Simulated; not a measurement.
# WH3 (quartet): PBE, BLYP, r2SCAN, B97M-V, PBE0, B3LYP over vertical spin and charge gaps, def2-QZVPP

Aim: run WH3 (quartet) with these functionals over vertical spin and charge gaps, and hold them against the top wave-function level at the same points.

Program: an electronic-structure code, Gaussian basis. Level of theory: def2-QZVPP, all electrons in the functionals. These are calculated values, not measurements.

Plan: PBE, BLYP, r2SCAN, B97M-V, PBE0, B3LYP, at charge 0, quartet; charge 0, doublet; charge 0, sextet; charge 1, triplet; charge 1, quintet.

### Step 1. The geometry

The geometry is a PBE0/def2-TZVP stationary point (not a proven minimum). No spin-orbit coupling is included. Elements past krypton take def2 core potentials.

4 atoms, charge 0, spin multiplicity 4.

Atoms are counted from 1 here; the program's logs count them from 0.

Bond lengths: W1–H2 1.710 Å, W1–H3 1.710 Å, W1–H4 1.710 Å. Angles: H2–W1–H3 112.3°, H2–W1–H4 112.3°, H3–W1–H4 112.3°.

Geometry (Å):

```
W     0.0000    0.0000   -0.0078
H     1.6389    0.0142    0.4811
H    -0.8344    1.4116    0.4785
H    -0.8079   -1.4291    0.4721
```

No dispersion term is added; B97M-V holds VV10 nonlocal correlation. B3LYP takes the VWN-RPA correlation.

The geometry shown and the zero of energy belong to the point charge 0, quartet. The yardstick, UCCSD(T), and other wave-function levels (R restricted, U unrestricted, valence and pair active spaces) come from earlier runs.

### Step 2. PBE, charge 0, quartet

The input, in.yaml:

```yaml
crystal:
  periodic: [false, false, false]
  atoms:
    - {symbol: W, position_ang: [0.000018, 0.000018, -0.007849]}
    - {symbol: H, position_ang: [1.638941, 0.014192, 0.481052]}
    - {symbol: H, position_ang: [-0.834382, 1.411605, 0.478453]}
    - {symbol: H, position_ang: [-0.807904, -1.429056, 0.472050]}
basis:
  gaussian: {orbitals: "def2-QZVPP.json"}
magnetization: {spin_polarized: true, initial_magnetization: 3}
hamiltonian: {xc: {name: PBE}}
output: {orbitals: {seedname: orbitals}}
```

The run is started by

```bash
$ dft run in.yaml --threads 2 --pin off --events-out ev --progress --plain --max-ram 15360MiB --backend cuda --devices 0, --max-vram 18GiB
```

The program printed, cut to the lines that bear on the results:

```text
Functional definition: PBE
  name "PBE"
  cite "Perdew, Burke & Ernzerhof, Phys. Rev. Lett. 77, 3865 (1996) doi:10.1103/PhysRevLett.77.3865"
  parent pbe
[...]
617 factors; their error is unknown
[...]
mean field -1871.98360314 eV, -68.7941285394 hartree, gradient 2.7e-5 eV, S^2 3.773771; 0 other end points of the search recorded, 0 dependent functions left out
reference -1871.98365327 eV, -68.7941303816 hartree; 10, 7 occupied and 161, 164 virtual orbitals, 617 factors
Total energy: -1871.98365327 eV, -68.7941303816 hartree
```

Wall time 2.7 s (1 × H100 (card shared with other runs) with 2 threads of AMD EPYC 7R13, shared host); peak host memory 0.79 GiB.

From the report: ⟨S²⟩ of the determinant 3.774 (pure quartet: 3.75).

### Step 3. PBE, charge 0, doublet

in.yaml: that of step 2 with these lines changed.

```diff
@@ -9,3 +9,3 @@
   gaussian: {orbitals: "def2-QZVPP.json"}
-magnetization: {spin_polarized: true, initial_magnetization: 3}
+magnetization: {spin_polarized: true, initial_magnetization: 1}
 hamiltonian: {xc: {name: PBE}}
```

Launched as before.

The program printed, cut to the lines that bear on the results:

```text
Functional definition: PBE
  name "PBE"
  cite "Perdew, Burke & Ernzerhof, Phys. Rev. Lett. 77, 3865 (1996) doi:10.1103/PhysRevLett.77.3865"
  parent pbe
[...]
617 factors; their error is unknown
[...]
mean field -1871.33704262 eV, -68.7703678785 hartree, gradient 4.8e-6 eV, S^2 1.751812; 10 other end points of the search recorded, 0 dependent functions left out
reference -1871.33709208 eV, -68.7703696963 hartree; 9, 8 occupied and 162, 163 virtual orbitals, 617 factors
Total energy: -1871.33709208 eV, -68.7703696963 hartree
```

Wall time 4.2 s (1 × H100 (card shared with other runs) with 2 threads of AMD EPYC 7R13, shared host); peak host memory 0.83 GiB.

From the report: ⟨S²⟩ of the determinant 1.752 (pure doublet: 0.75). The determinant is far from a pure spin state, so its energy mixes those of several spin states (harmless only where they are near-degenerate, as at dissociation).

From charge 0, quartet: +62.4 kJ/mol.

### Step 4. PBE, charge 0, sextet

in.yaml: that of step 3 with these lines changed.

```diff
@@ -9,3 +9,3 @@
   gaussian: {orbitals: "def2-QZVPP.json"}
-magnetization: {spin_polarized: true, initial_magnetization: 1}
+magnetization: {spin_polarized: true, initial_magnetization: 5}
 hamiltonian: {xc: {name: PBE}}
```

The command is unchanged.

The program printed, cut to the lines that bear on the results:

```text
Functional definition: PBE
  name "PBE"
  cite "Perdew, Burke & Ernzerhof, Phys. Rev. Lett. 77, 3865 (1996) doi:10.1103/PhysRevLett.77.3865"
  parent pbe
[...]
617 factors; their error is unknown
[...]
mean field -1867.71280843 eV, -68.6371797284 hartree, gradient 2.9e-6 eV, S^2 8.759123; 9 other end points of the search recorded, 0 dependent functions left out
reference -1867.71286079 eV, -68.6371816528 hartree; 11, 6 occupied and 160, 165 virtual orbitals, 617 factors
Total energy: -1867.71286079 eV, -68.6371816528 hartree
```

Wall time 6.5 s (1 × H100 (card shared with other runs) with 2 threads of AMD EPYC 7R13, shared host); peak host memory 0.81 GiB.

From the report: ⟨S²⟩ of the determinant 8.759 (pure sextet: 8.75).

From charge 0, quartet: +412.1 kJ/mol.

### Step 5. PBE, charge 1, triplet

in.yaml: that of step 4 with these lines changed.

```diff
@@ -9,3 +9,4 @@
   gaussian: {orbitals: "def2-QZVPP.json"}
-magnetization: {spin_polarized: true, initial_magnetization: 5}
+total_charge: 1
+magnetization: {spin_polarized: true, initial_magnetization: 2}
 hamiltonian: {xc: {name: PBE}}
```

Same command.

The program printed, cut to the lines that bear on the results:

```text
Functional definition: PBE
  name "PBE"
  cite "Perdew, Burke & Ernzerhof, Phys. Rev. Lett. 77, 3865 (1996) doi:10.1103/PhysRevLett.77.3865"
  parent pbe
[...]
617 factors; their error is unknown
[...]
mean field -1863.27747491 eV, -68.4741842283 hartree, gradient 3.3e-6 eV, S^2 2.018201; 7 other end points of the search recorded, 0 dependent functions left out
reference -1863.27751297 eV, -68.4741856268 hartree; 9, 7 occupied and 162, 164 virtual orbitals, 617 factors
Total energy: -1863.27751297 eV, -68.4741856268 hartree
```

Wall time 3.1 s (1 × H100 (card shared with other runs) with 2 threads of AMD EPYC 7R13, shared host); peak host memory 0.81 GiB.

From the report: ⟨S²⟩ of the determinant 2.018 (pure triplet: 2.00).

From charge 0, quartet: +840.0 kJ/mol.

### Step 6. PBE, charge 1, quintet

in.yaml: that of step 5 with these lines changed.

```diff
@@ -10,3 +10,3 @@
 total_charge: 1
-magnetization: {spin_polarized: true, initial_magnetization: 2}
+magnetization: {spin_polarized: true, initial_magnetization: 4}
 hamiltonian: {xc: {name: PBE}}
```

The command is unchanged.

The program printed, cut to the lines that bear on the results:

```text
Functional definition: PBE
  name "PBE"
  cite "Perdew, Burke & Ernzerhof, Phys. Rev. Lett. 77, 3865 (1996) doi:10.1103/PhysRevLett.77.3865"
  parent pbe
[...]
617 factors; their error is unknown
[...]
mean field -1861.07911861 eV, -68.3933961243 hartree, gradient 3.7e-6 eV, S^2 6.006107; 12 other end points of the search recorded, 0 dependent functions left out
reference -1861.07915689 eV, -68.3933975311 hartree; 10, 6 occupied and 161, 165 virtual orbitals, 617 factors
Total energy: -1861.07915689 eV, -68.3933975311 hartree
```

Wall time 5.5 s (1 × H100 (card shared with other runs) with 2 threads of AMD EPYC 7R13, shared host); peak host memory 0.81 GiB.

From the report: ⟨S²⟩ of the determinant 6.006 (pure quintet: 6.00).

From charge 0, quartet: +1052.1 kJ/mol.

### Step 7. BLYP, charge 0, quartet

in.yaml: that of step 6 with these lines changed.

```diff
@@ -9,5 +9,3 @@
   gaussian: {orbitals: "def2-QZVPP.json"}
-total_charge: 1
-magnetization: {spin_polarized: true, initial_magnetization: 4}
-hamiltonian: {xc: {name: PBE}}
-output: {orbitals: {seedname: orbitals}}
+magnetization: {spin_polarized: true, initial_magnetization: 3}
+hamiltonian: {xc: {name: BLYP}}
```

The command is unchanged.

The program printed, cut to the lines that bear on the results:

```text
Functional definition: BLYP
  name "BLYP"
  cite "Becke, Phys. Rev. A 38, 3098 (1988) doi:10.1103/PhysRevA.38.3098"
  cite "Lee, Yang & Parr, Phys. Rev. B 37, 785 (1988) doi:10.1103/PhysRevB.37.785"
[...]
617 factors; their error is unknown
[...]
mean field -1870.62316817 eV, -68.7441334762 hartree, gradient 3.0e-5 eV, S^2 3.766626; 0 other end points of the search recorded, 0 dependent functions left out
reference -1870.62349069 eV, -68.7441453288 hartree; 10, 7 occupied and 161, 164 virtual orbitals, 617 factors
Total energy: -1870.62349069 eV, -68.7441453288 hartree
```

Run time: 2.5 s. Hardware: 1 × H100 (card shared with other runs) with 2 threads of AMD EPYC 7R13, shared host; peak host memory 0.79 GiB.

From the report: ⟨S²⟩ of the determinant 3.767 (pure quartet: 3.75).

### Step 8. BLYP, charge 0, doublet

in.yaml: that of step 7 with these lines changed.

```diff
@@ -9,3 +9,3 @@
   gaussian: {orbitals: "def2-QZVPP.json"}
-magnetization: {spin_polarized: true, initial_magnetization: 3}
+magnetization: {spin_polarized: true, initial_magnetization: 1}
 hamiltonian: {xc: {name: BLYP}}
```

The command is unchanged.

The program printed, cut to the lines that bear on the results:

```text
Functional definition: BLYP
  name "BLYP"
  cite "Becke, Phys. Rev. A 38, 3098 (1988) doi:10.1103/PhysRevA.38.3098"
  cite "Lee, Yang & Parr, Phys. Rev. B 37, 785 (1988) doi:10.1103/PhysRevB.37.785"
[...]
617 factors; their error is unknown
[...]
mean field -1870.09994515 eV, -68.7249053851 hartree, gradient 6.7e-6 eV, S^2 1.749014; 7 other end points of the search recorded, 0 dependent functions left out
reference -1870.10026759 eV, -68.7249172345 hartree; 9, 8 occupied and 162, 163 virtual orbitals, 617 factors
Total energy: -1870.10026759 eV, -68.7249172345 hartree
```

Run time: 4.6 s. Hardware: 1 × H100 (card shared with other runs) with 2 threads of AMD EPYC 7R13, shared host; peak host memory 0.81 GiB.

From the report: ⟨S²⟩ of the determinant 1.749 (pure doublet: 0.75). The determinant is far from a pure spin state, so its energy mixes those of several spin states (harmless only where they are near-degenerate, as at dissociation).

From charge 0, quartet: +50.5 kJ/mol.

### Step 9. BLYP, charge 0, sextet

in.yaml: that of step 8 with these lines changed.

```diff
@@ -9,3 +9,3 @@
   gaussian: {orbitals: "def2-QZVPP.json"}
-magnetization: {spin_polarized: true, initial_magnetization: 1}
+magnetization: {spin_polarized: true, initial_magnetization: 5}
 hamiltonian: {xc: {name: BLYP}}
```

The command is unchanged.

The program printed, cut to the lines that bear on the results:

```text
Functional definition: BLYP
  name "BLYP"
  cite "Becke, Phys. Rev. A 38, 3098 (1988) doi:10.1103/PhysRevA.38.3098"
  cite "Lee, Yang & Parr, Phys. Rev. B 37, 785 (1988) doi:10.1103/PhysRevB.37.785"
[...]
617 factors; their error is unknown
[...]
mean field -1866.19386449 eV, -68.5813595682 hartree, gradient 1.9e-6 eV, S^2 8.756093; 18 other end points of the search recorded, 0 dependent functions left out
reference -1866.19417372 eV, -68.5813709323 hartree; 11, 6 occupied and 160, 165 virtual orbitals, 617 factors
Total energy: -1866.19417372 eV, -68.5813709323 hartree
```

It took 20 s on 1 × H100 (card shared with other runs) with 2 threads of AMD EPYC 7R13, shared host; peak host memory 0.82 GiB.

From the report: ⟨S²⟩ of the determinant 8.756 (pure sextet: 8.75).

From charge 0, quartet: +427.4 kJ/mol.

### Step 10. BLYP, charge 1, triplet

in.yaml: that of step 9 with these lines changed.

```diff
@@ -9,3 +9,4 @@
   gaussian: {orbitals: "def2-QZVPP.json"}
-magnetization: {spin_polarized: true, initial_magnetization: 5}
+total_charge: 1
+magnetization: {spin_polarized: true, initial_magnetization: 2}
 hamiltonian: {xc: {name: BLYP}}
```

Same command.

The program printed, cut to the lines that bear on the results:

```text
Functional definition: BLYP
  name "BLYP"
  cite "Becke, Phys. Rev. A 38, 3098 (1988) doi:10.1103/PhysRevA.38.3098"
  cite "Lee, Yang & Parr, Phys. Rev. B 37, 785 (1988) doi:10.1103/PhysRevB.37.785"
[...]
617 factors; their error is unknown
[...]
mean field -1862.13939931 eV, -68.4323607211 hartree, gradient 3.5e-6 eV, S^2 2.012819; 7 other end points of the search recorded, 0 dependent functions left out
reference -1862.13968299 eV, -68.4323711462 hartree; 9, 7 occupied and 162, 164 virtual orbitals, 617 factors
Total energy: -1862.13968299 eV, -68.4323711462 hartree
```

Wall time 2.9 s (1 × H100 (card shared with other runs) with 2 threads of AMD EPYC 7R13, shared host); peak host memory 0.8 GiB.

From the report: ⟨S²⟩ of the determinant 2.013 (pure triplet: 2.00).

From charge 0, quartet: +818.6 kJ/mol.

### Step 11. BLYP, charge 1, quintet

in.yaml: that of step 10 with these lines changed.

```diff
@@ -10,3 +10,3 @@
 total_charge: 1
-magnetization: {spin_polarized: true, initial_magnetization: 2}
+magnetization: {spin_polarized: true, initial_magnetization: 4}
 hamiltonian: {xc: {name: BLYP}}
```

Same command.

The program printed, cut to the lines that bear on the results:

```text
Functional definition: BLYP
  name "BLYP"
  cite "Becke, Phys. Rev. A 38, 3098 (1988) doi:10.1103/PhysRevA.38.3098"
  cite "Lee, Yang & Parr, Phys. Rev. B 37, 785 (1988) doi:10.1103/PhysRevB.37.785"
[...]
617 factors; their error is unknown
[...]
mean field -1859.75881031 eV, -68.3448756892 hartree, gradient 2.0e-5 eV, S^2 6.004065; 10 other end points of the search recorded, 0 dependent functions left out
reference -1859.75909267 eV, -68.3448860656 hartree; 10, 6 occupied and 161, 165 virtual orbitals, 617 factors
Total energy: -1859.75909267 eV, -68.3448860656 hartree
```

It took 5.5 s on 1 × H100 (card shared with other runs) with 2 threads of AMD EPYC 7R13, shared host; peak host memory 0.81 GiB.

From the report: ⟨S²⟩ of the determinant 6.004 (pure quintet: 6.00).

From charge 0, quartet: +1048.3 kJ/mol.

### Step 12. r2SCAN, charge 0, quartet

in.yaml: that of step 11 with these lines changed.

```diff
@@ -9,4 +9,3 @@
   gaussian: {orbitals: "def2-QZVPP.json"}
-total_charge: 1
-magnetization: {spin_polarized: true, initial_magnetization: 4}
-hamiltonian: {xc: {name: BLYP}}
+magnetization: {spin_polarized: true, initial_magnetization: 3}
+hamiltonian: {xc: {name: r2SCAN}}
```

Same command.

The program printed, cut to the lines that bear on the results:

```text
Functional definition: r2SCAN
  name "r2SCAN"
  cite "Furness, Kaplan, Ning, Perdew & Sun, J. Phys. Chem. Lett. 11, 8208 (2020) doi:10.1021/acs.jpclett.0c02405"
  cite "Furness, Kaplan, Ning, Perdew & Sun, J. Phys. Chem. Lett. 11, 9248 (2020) doi:10.1021/acs.jpclett.0c03077"
  parent r2scan
[...]
617 factors; their error is unknown
[...]
mean field -1872.24499963 eV, -68.8037346830 hartree, gradient 6.8e-5 eV, S^2 3.782775; 0 other end points of the search recorded, 0 dependent functions left out
reference -1872.24501820 eV, -68.8037353656 hartree; 10, 7 occupied and 161, 164 virtual orbitals, 617 factors
Total energy: -1872.24501820 eV, -68.8037353656 hartree
```

Run time: 2.5 s. Hardware: 1 × H100 (card shared with other runs) with 2 threads of AMD EPYC 7R13, shared host; peak host memory 0.82 GiB.

From the report: ⟨S²⟩ of the determinant 3.783 (pure quartet: 3.75).

[end of part 1 of 3]
